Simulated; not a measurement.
# YN: testing the settings of optics runs, part 2 of 2

Aim: run 4 optics inputs for YN as typed, and read from each log whether it ends well.

Plane waves, PAW; the settings change from run to run, as each input shows.

## 4. Input 3

The input, input.yaml:

```yaml
crystal:
  lattice:
    - [0.0, 2.4480479768, 2.4480479768]
    - [2.4480479768, 0.0, 2.4480479768]
    - [2.4480479768, 2.4480479768, 0.0]
  atoms:
    - { symbol: "Y", position: [0.0, 0.0, 0.0] }
    - { symbol: "N", position: [0.5, 0.5, 0.5] }
kpoints:
  mp_grid: { grid: [8, 8, 8] }
hamiltonian:
  xc: pbe
scf:
  occupations: { method: fixed }
output:
  optics:
    e_range: [0, 15]
    de: 0.1
    sigma: 0.15
    scissors: 0.6
    scheme: fermi_dirac
    bands: auto
  write_density: true
  write_potential: true
  elf: true
  volumetric_format: npy
```

Started as:

```bash
> dft run input.yaml --threads 4 --pin off --max-ram 3686MiB --backend cpu --events-out ev --progress --plain --runs-dir out
```

Output:

```text
Warning: RAYON_NUM_THREADS=4 ignored (pool sized by the plan → 4); use --threads N
Engine: dft, aarch64-unknown-linux-gnu
Pseudopotentials: kind: paw
Pseudopotential: Y, paw, valence charge 11, recommended cutoff 420 eV (normal), Y.paw
Pseudopotential: N, paw, valence charge 5, recommended cutoff 420 eV (normal), N.paw
Functional definition: PBE
  parameter kappa = 0.804
  parameter beta = 0.06672455060314922
  exchange = pbe_x(kappa = kappa, mu = beta*pi^2/3)
  correlation = pbe_c(beta = beta)
Crystal: 2 atoms, lattice volume = 29.342 Å³
Basis set: ecut = 420 eV, 537 PW (Γ)
Bands: 12, of which v1, the nominal top of the filled ones, is band 8 counted from 1 (7 counted from 0)
Symmetry: 48 space group operations
Space group: Fm-3m (ITA 225), of the structure as read, at distance tolerance 3.1e-5 Å
k-points: 29 of 512
Non-local potential: Y, projectors of the file, l = 0: 3, l = 1: 2, l = 2: 2, l = 3: 1
Non-local potential: N, projectors of the file, l = 0: 2, l = 1: 2, l = 2: 1
PAW form: soft (Blöchl's): semilocal exchange-correlation on the pseudo side does not see the compensation charge
PAW one-centre angular grid: Y, 590 points (default); XC on 64 Gauss nodes
PAW one-centre angular grid: N, 110 points (default); XC on 64 Gauss nodes
Initial density: superposition of atomic densities (neutral atoms: chi_scale 0, normalization atom), corrected by the library's trained network
Initial wavefunctions: pseudopotential atomic-orbital guess
Functional: x = pbe(κ = 0.804, μ = 0.2195149727645171), c = pbe(β = 0.06672455060314922)
SCF iter   1: F=—  HF=-4236.079125 eV  |F-HF|=—  |Δ(HF+E_count)|=         —  Δρ=4.71e-4  dr2=4.76e-5  ethr=1.77e-3  ⟨swp⟩=4.0  Hψ=1668  notcnv=0  defer=38
preconditioner: auto → none  [insulator: Δε(μ)=0.200 eV  Ē_g=16.978 eV  n_scr=8 (ndim 8)  ℏωp=25.6 eV  f_vac=0.000  ε∞_Penn≈3.3]
SCF iter   2: F=—  HF=-4236.078503 eV  |F-HF|=—  |Δ(HF+E_count)|=   6.22e-4  Δρ=2.81e-4  dr2=1.46e-5  ethr=2.97e-7  ⟨swp⟩=2.4  Hψ=864  notcnv=0  defer=40
SCF iter   3: F=—  HF=-4236.078509 eV  |F-HF|=—  |Δ(HF+E_count)|=   6.32e-6  Δρ=1.51e-4  dr2=3.63e-6  ethr=9.10e-8  ⟨swp⟩=2.0  Hψ=441  notcnv=0  defer=34
SCF iter   4: F=—  HF=-4236.078518 eV  |F-HF|=—  |Δ(HF+E_count)|=   8.36e-6  Δρ=7.51e-5  dr2=6.16e-7  ethr=2.27e-8  ⟨swp⟩=2.0  Hψ=451  notcnv=0
SCF iter   5: F=—  HF=-4236.078519 eV  |F-HF|=—  |Δ(HF+E_count)|=   1.26e-6  Δρ=3.08e-5  dr2=1.26e-7  ethr=3.85e-9  ⟨swp⟩=2.2  Hψ=456  notcnv=0
SCF iter   6: F=—  HF=-4236.078519 eV  |F-HF|=—  |Δ(HF+E_count)|=   3.38e-7  Δρ=6.98e-6  dr2=7.99e-9  ethr=7.87e-10  ⟨swp⟩=2.2  Hψ=468  notcnv=0
SCF iter   7: F=—  HF=-4236.078519 eV  |F-HF|=—  |Δ(HF+E_count)|=   1.23e-8  Δρ=1.04e-6  dr2=2.05e-10  ethr=5.00e-11  ⟨swp⟩=2.1  Hψ=466  notcnv=0
SCF iter   8: F=-4236.078519 eV  HF=-4236.078519 eV  |F-HF|=3.64e-12  |Δ(HF+E_count)|=  8.19e-11  Δρ=1.81e-7  dr2=6.32e-12  ethr=1.00e-12  ⟨swp⟩=2.7  Hψ=1423  notcnv=0
SCF 1 converged in 8 iterations: F = -4236.078519 eV  dr2 = 6.32e-12
NSCF: frozen V_eff on 29 k-points
Optics k sum: 0 of 29 k-points
[...]
output.optics: what the bands over the 36 summed would add to eps1, eps2 and the energy-loss function is held between a lower and an upper bound (7 Lanczos steps). eps1, eps2 and their loss function (loss_summed_bands) are given on every row as the summed bands alone make them. Along an axis, on a row where the two bounds hold the loss function to about 1 % of the greater of itself and 0.5 % of |1/eps|, its cell (loss_completed) is given, with the completed eps1 and eps2 that it is formed of (a cell that is left empty reads nan in the table and null in the record). The two bounds hold it so along every axis on all 151 rows up to 15.000 eV. Under auto the run first worked up to 35.646 eV and, since the loss function's greatest value, with its upper flank down to half of it, did not stand under that energy, then up to 37.433 eV. The run works to bound the rows up to 37.433 eV and no higher ones: a peak of the loss function over that energy may be left empty with no warning. To have the run work for it, set output.optics.bands.spectra_wanted_up_to to a higher energy. perfect_screening_sum, loss_f_sum_n_eff and, beside carriers, perfect_screening_limit are those of loss_summed_bands: over the bounded function the two sums would run over rows that are not all bounded, and lack what the bands left out lay past the top of the energy grid. Bounded is said of the bands left out alone, which are those that the basis at basis.ecutwfc holds: it says nothing of that cutoff, of the k-point mesh, of what the sum inside its cells errs by (eps2_relative_error), of the factors of all_electron_strengths, nor of how far the SCF is converged. The bands left out are taken at the k-points, and what their mean over the points' cells stands off that by is in neither bound: the run's estimate of it, which the test of a row counts in, is 0.01 % of |eps| at the most among the values given; where the mean stood off by over 0.5 % the points' spread read 0.1 to 3 times that
SCF converged after 8 iterations
Free energy (F): -4236.078519 eV
Harris-Foulkes:  -4236.078519 eV  (|F-HF|=3.64e-12)
Internal energy: -4236.078519 eV  (E = F + TS)
E sigma→0 (E₀):  -4236.078519 eV
Fermi energy:    11.913239 eV
--- Per-component energies (eV) ---
  E_band       = -51.022187
  E_kinetic    = 437.189045
  E_local      = -606.419517  (includes V_loc(G=0)·N_el)
  E_nonlocal   = 94.733411
  E_hartree    = 186.809028
  E_xc         = -235.648420
  E_vxc        = -278.406151  (∫ρ·V_xc dr)
  E_paw        = -2952.116308  (= ΣΔE_a)
  E_vpaw       = -71.737184  (= ΣTr[D̂ρ^β])
  E_aug_tail   = 0.000097  (compensation charges beyond the density's cutoff)
  E_ewald      = -1160.625855
  E_smearing   = -0.000000  (= −TS)
  E_closure    = 0.000000  (closes the sum)
  Σ components = -4236.078519   (vs F -4236.078519, Δ=0.00e0)
--- Band table (eV; the first three rows and the last of 29) ---
  k-point 0: bands = ["-28.9072", "-8.5645", "-8.5645", "-8.5645", "-0.9657", "11.9132", "11.9132", "11.9132", "15.0473", "15.0473", "15.0473", "16.0412"]
  k-point 1: bands = ["-28.8902", "-8.7492", "-8.5768", "-8.5768", "-0.7065", "11.0098", "11.4161", "11.4161", "15.1579", "15.4203", "15.4203", "16.8958"]
  k-point 2: bands = ["-28.8489", "-9.1588", "-8.6061", "-8.6061", "-0.0994", "9.4950", "10.5500", "10.5500", "15.5708", "16.3781", "16.3781", "18.4241"]
  k-point 28: bands = ["-28.7518", "-9.1487", "-9.1487", "-8.9690", "-0.0673", "9.7742", "10.3683", "10.3683", "15.9049", "15.9049", "19.1754", "19.8027"]
```

Run time: 3.5 s. Hardware: 4 threads of Arm Neoverse V2, shared host; peak memory 0.51 GiB.

optics.tsv begins:

```
# eps_inf(xx yy zz) = 10.683120 10.683120 10.683120
# eps_inf_bands = all
# eps_inf_summed_bands(xx yy zz) = 10.669544 10.669544 10.669544
# eps_inf_completed(xx yy zz) = 10.683120 10.683120 10.683120
# eps2_relative_error = 0.0017
# eps_inf_relative_error = 0.0037
# f_sum_n_eff(xx yy zz) = 13.828652 13.828652 13.828652 of n_electrons = 16.000000
# n_bands = 36
# n_bands_set_by = photon_energy
# valid_up_to_ev = 43.056968
# least_direct_gap_ev = 5.889063e-1 at k(fractional) = 0.000000 -0.500000 -0.500000, k_point = 20, channel = 0, bands = 7 8 (counted from 0)
```

The dielectric function from optics.tsv (isotropic), one row in 10 (narrow peaks fall between the rows):

```
E (eV)  ε₂ xx  ε₁ xx
  0.10   0.00  10.69
  1.10   2.29  13.77
  2.10   6.67   8.03
  3.10   5.51   6.13
  4.10   5.12   4.87
  5.10   4.40   5.13
  6.10   5.58   5.42
  7.10   6.73   4.46
  8.10   7.99   1.94
  9.10   8.04   0.40
 10.10   5.83  -3.99
 11.10   1.99  -2.57
 12.10   0.84  -1.15
 13.10   0.89   0.29
 14.10   1.60   0.50
```

Tallest peaks of ε₂: 7.0 at 1.80 eV, 8.2 at 7.90 eV, 8.2 at 9.40 eV.

## 5. Input 4

input.yaml, as its differences from that of step 4:

```diff
@@ -9,5 +9,5 @@
 kpoints:
-  mp_grid: { grid: [8, 8, 8] }
+  mp_grid: { grid: [6, 6, 6] }
 hamiltonian:
-  xc: pbe
+  xc: pbesol
 scf:
@@ -16,8 +16,8 @@
   optics:
-    e_range: [0, 15]
+    e_range: [0, 30]
     de: 0.1
-    sigma: 0.15
-    scissors: 0.6
+    sigma: 0.03
+    scissors: 1.5
     scheme: fermi_dirac
-    bands: auto
+    bands: { spectra_wanted_up_to: 30 }
   write_density: true
```

Started as:

```bash
> dft run input.yaml --threads 4 --pin off --max-ram 3686MiB --backend cpu --events-out ev --progress --plain --runs-dir out
```

Output:

```text
Warning: RAYON_NUM_THREADS=4 ignored (pool sized by the plan → 4); use --threads N
Engine: dft, aarch64-unknown-linux-gnu
Pseudopotentials: kind: paw
Pseudopotential: Y, paw, valence charge 11, recommended cutoff 420 eV (normal), Y.paw
Pseudopotential: N, paw, valence charge 5, recommended cutoff 420 eV (normal), N.paw
Functional definition: PBEsol
  exchange = pbesol_x
  correlation = pbesol_c
Crystal: 2 atoms, lattice volume = 29.342 Å³
Basis set: ecut = 420 eV, 537 PW (Γ)
Bands: 12, of which v1, the nominal top of the filled ones, is band 8 counted from 1 (7 counted from 0)
Symmetry: 48 space group operations
Space group: Fm-3m (ITA 225), of the structure as read, at distance tolerance 3.1e-5 Å
k-points: 16 of 216
Non-local potential: Y, projectors of the file, l = 0: 3, l = 1: 2, l = 2: 2, l = 3: 1
Non-local potential: N, projectors of the file, l = 0: 2, l = 1: 2, l = 2: 1
PAW form: soft (Blöchl's): semilocal exchange-correlation on the pseudo side does not see the compensation charge
PAW frozen core: Y, regenerated for the run's functional, and the local potential with it (the file was generated under x = pbe(κ = 0.804, μ = 0.2195149727645171), c = pbe(β = 0.06672455060314922))
PAW frozen core: N, regenerated for the run's functional, and the local potential with it (the file was generated under x = pbe(κ = 0.804, μ = 0.2195149727645171), c = pbe(β = 0.06672455060314922))
PAW one-centre angular grid: Y, 590 points (default); XC on 64 Gauss nodes
PAW one-centre angular grid: N, 110 points (default); XC on 64 Gauss nodes
Initial density: superposition of atomic densities (neutral atoms: chi_scale 0, normalization atom), corrected by the library's trained network
Initial wavefunctions: pseudopotential atomic-orbital guess
Functional: x = pbesol(κ = 0.804, μ = 0.12345679012345678), c = pbesol(β = 0.046)
SCF iter   1: F=—  HF=-4177.234508 eV  |F-HF|=—  |Δ(HF+E_count)|=         —  Δρ=1.28e-2  dr2=5.44e-2  ethr=1.77e-3  ⟨swp⟩=4.0  Hψ=923  notcnv=0  defer=22
preconditioner: auto → none  [insulator: Δε(μ)=0.456 eV  Ē_g=16.860 eV  n_scr=8 (ndim 8)  ℏωp=25.6 eV  f_vac=0.000  ε∞_Penn≈3.3]
SCF iter   2: F=—  HF=-4177.234610 eV  |F-HF|=—  |Δ(HF+E_count)|=   1.03e-4  Δρ=1.25e-2  dr2=5.47e-2  ethr=3.40e-4  ⟨swp⟩=2.0  Hψ=412  notcnv=0  defer=25
SCF iter   3: F=—  HF=-4177.222686 eV  |F-HF|=—  |Δ(HF+E_count)|=   1.19e-2  Δρ=1.00e-3  dr2=1.85e-4  ethr=3.40e-4  ⟨swp⟩=2.0  Hψ=268  notcnv=0  defer=22
SCF iter   4: F=—  HF=-4177.222627 eV  |F-HF|=—  |Δ(HF+E_count)|=   5.91e-5  Δρ=2.45e-4  dr2=5.38e-6  ethr=1.15e-6  ⟨swp⟩=2.4  Hψ=314  notcnv=0  defer=27
SCF iter   5: F=—  HF=-4177.222628 eV  |F-HF|=—  |Δ(HF+E_count)|=   1.81e-6  Δρ=1.82e-5  dr2=4.28e-8  ethr=3.36e-8  ⟨swp⟩=1.0  Hψ=192  notcnv=0
SCF iter   6: F=—  HF=-4177.222627 eV  |F-HF|=—  |Δ(HF+E_count)|=   1.49e-6  Δρ=5.13e-6  dr2=2.66e-9  ethr=2.68e-10  ⟨swp⟩=2.2  Hψ=309  notcnv=0
SCF iter   7: F=—  HF=-4177.222627 eV  |F-HF|=—  |Δ(HF+E_count)|=  7.39e-10  Δρ=6.64e-7  dr2=1.03e-10  ethr=1.66e-11  ⟨swp⟩=2.1  Hψ=287  notcnv=0
SCF iter   8: F=-4177.222627 eV  HF=-4177.222627 eV  |F-HF|=9.09e-13  |Δ(HF+E_count)|=  2.46e-11  Δρ=8.57e-8  dr2=5.72e-13  ethr=1.00e-12  ⟨swp⟩=3.8  Hψ=583  notcnv=0
SCF 1 converged in 8 iterations: F = -4177.222627 eV  dr2 = 5.72e-13
NSCF: frozen V_eff on 16 k-points
Optics k sum: 0 of 16 k-points
[...]
NSCF: frozen V_eff on 1 k-points
NSCF: frozen V_eff on 1 k-points
output.optics: what the bands over the 31 summed would add to eps1, eps2 and the energy-loss function is held between a lower and an upper bound (5 Lanczos steps). eps1, eps2 and their loss function (loss_summed_bands) are given on every row as the summed bands alone make them. Along an axis, on a row where the two bounds hold the loss function to about 1 % of the greater of itself and 0.5 % of |1/eps|, its cell (loss_completed) is given, with the completed eps1 and eps2 that it is formed of (a cell that is left empty reads nan in the table and null in the record). The two bounds hold it so along every axis on all 301 rows up to 30.000 eV. The run works to bound the rows up to 30.000 eV and no higher ones: a peak of the loss function over that energy may be left empty with no warning. To have the run work for it, set output.optics.bands.spectra_wanted_up_to to a higher energy. perfect_screening_sum, loss_f_sum_n_eff and, beside carriers, perfect_screening_limit are those of loss_summed_bands: over the bounded function the two sums would run over rows that are not all bounded, and lack what the bands left out lay past the top of the energy grid. Bounded is said of the bands left out alone, which are those that the basis at basis.ecutwfc holds: it says nothing of that cutoff, of the k-point mesh, of what the sum inside its cells errs by (eps2_relative_error), of the factors of all_electron_strengths, nor of how far the SCF is converged. The bands left out are taken at the k-points, and what their mean over the points' cells stands off that by is in neither bound: the run's estimate of it, which the test of a row counts in, is 0.06 % of |eps| at the most among the values given; where the mean stood off by over 0.5 % the points' spread read 0.1 to 3 times that
SCF converged after 8 iterations
Free energy (F): -4177.222627 eV
Harris-Foulkes:  -4177.222627 eV  (|F-HF|=9.09e-13)
Internal energy: -4177.222627 eV  (E = F + TS)
E sigma→0 (E₀):  -4177.222627 eV
Fermi energy:    11.777409 eV
--- Per-component energies (eV) ---
  E_band       = -52.444628
  E_kinetic    = 436.050484
  E_local      = -606.372037  (includes V_loc(G=0)·N_el)
  E_nonlocal   = 96.402906
  E_hartree    = 185.669769
  E_xc         = -233.175674
  E_vxc        = -276.752988  (∫ρ·V_xc dr)
  E_paw        = -2895.349185  (= ΣΔE_a)
  E_vpaw       = -73.112620  (= ΣTr[D̂ρ^β])
  E_aug_tail   = 0.000093  (compensation charges beyond the density's cutoff)
  E_ewald      = -1160.625855
  E_core_change = 0.176872  (= ΣΔE_core)
  E_smearing   = -0.000000  (= −TS)
  E_closure    = 0.000000  (closes the sum)
  Σ components = -4177.222627   (vs F -4177.222627, Δ=0.00e0)
--- Band table (eV; the first three rows and the last of 16) ---
  k-point 0: bands = ["-28.9233", "-8.6050", "-8.6050", "-8.6050", "-1.0557", "11.7774", "11.7774", "11.7774", "14.8497", "14.8497", "14.8497", "15.8106"]
  k-point 1: bands = ["-28.8936", "-8.9221", "-8.6264", "-8.6264", "-0.6054", "10.3408", "10.9798", "10.9798", "15.0407", "15.4957", "15.4957", "17.1928"]
  k-point 2: bands = ["-28.8336", "-9.4838", "-8.6686", "-8.6686", "0.2680", "8.4500", "9.9225", "9.9225", "15.9632", "17.0270", "17.0270", "18.8737"]
  k-point 15: bands = ["-28.7648", "-9.3334", "-9.0700", "-8.9978", "-0.2603", "10.0021", "10.1797", "10.3976", "14.1216", "17.3911", "18.9808", "19.6778"]
```

Wall time 4.4 s (4 threads of Arm Neoverse V2, shared host); peak memory 0.47 GiB.

optics.tsv begins:

```
# eps_inf(xx yy zz) = 9.090504 9.090504 9.090504
# eps_inf_bands = all
# eps_inf_summed_bands(xx yy zz) = 9.071236 9.071236 9.071236
# eps_inf_completed(xx yy zz) = 9.090504 9.090504 9.090504
# eps2_relative_error = 0.0040
# eps_inf_relative_error = 0.0038
# f_sum_n_eff(xx yy zz) = 13.562756 13.562756 13.562756 of n_electrons = 16.000000
# n_bands = 31
# n_bands_set_by = photon_energy
# valid_up_to_ev = 36.961201
# least_direct_gap_ev = 4.992892e-1 at k(fractional) = 0.000000 -0.500000 -0.500000, k_point = 12, channel = 0, bands = 7 8 (counted from 0)
```

The dielectric function from optics.tsv (isotropic), one row in 18 (narrow peaks fall between the rows):

```tsv
E (eV)	ε₂ xx	ε₁ xx
1.60	0.00	11.38
3.40	6.24	6.07
5.20	4.87	4.20
7.00	5.78	5.04
8.80	8.89	2.15
10.60	8.00	-2.43
12.40	1.43	-2.17
14.20	1.02	0.50
16.00	1.38	-0.30
17.80	1.61	-0.09
19.60	0.53	0.10
21.40	0.29	0.92
23.20	0.80	1.20
25.00	1.32	1.57
26.80	1.52	1.20
28.60	2.43	0.51
```

Tallest peaks of ε₂: 8.7 at 2.30 eV, 8.9 at 8.80 eV, 8.8 at 10.40 eV.

## 6. Summary

This closing draws on all 2 parts.

```tsv
input	settings	ended	result	fault	time
1	LDA, 8×8×8, fermi-dirac width 0.03 eV, scissors 0.6 eV	converged	ε∞ 11.38; tallest peak of ε₂: no peak	the energy step is wider than the whole range	8.2 s
2	r2SCAN, 6×6×6, gaussian width 0.25 eV, scissors 2.5 eV	converged	ε∞ 5.31; tallest peak of ε₂: 5.2 at 4.10 eV (complete to 6.5 eV)		2.8 s
3	PBE, 8×8×8, fermi-dirac width 0.15 eV, scissors 0.6 eV	converged	ε∞ 10.68; tallest peak of ε₂: 8.2 at 9.40 eV		3.5 s
4	PBEsol, 6×6×6, fermi-dirac width 0.03 eV, scissors 1.5 eV	converged	ε∞ 9.09; tallest peak of ε₂: 8.9 at 8.80 eV (peaks narrower than the grid or mesh resolves)		4.4 s
```

In words: 4 converged. Among the runs without a faulty setting ε∞ spans 5.31 (r2SCAN, scissors 2.5 eV) to 10.68 (PBE, scissors 0.6 eV); meshes, bands summed and other settings differ too, as the inputs show. These numbers test the settings; they aren't properties of the solid.
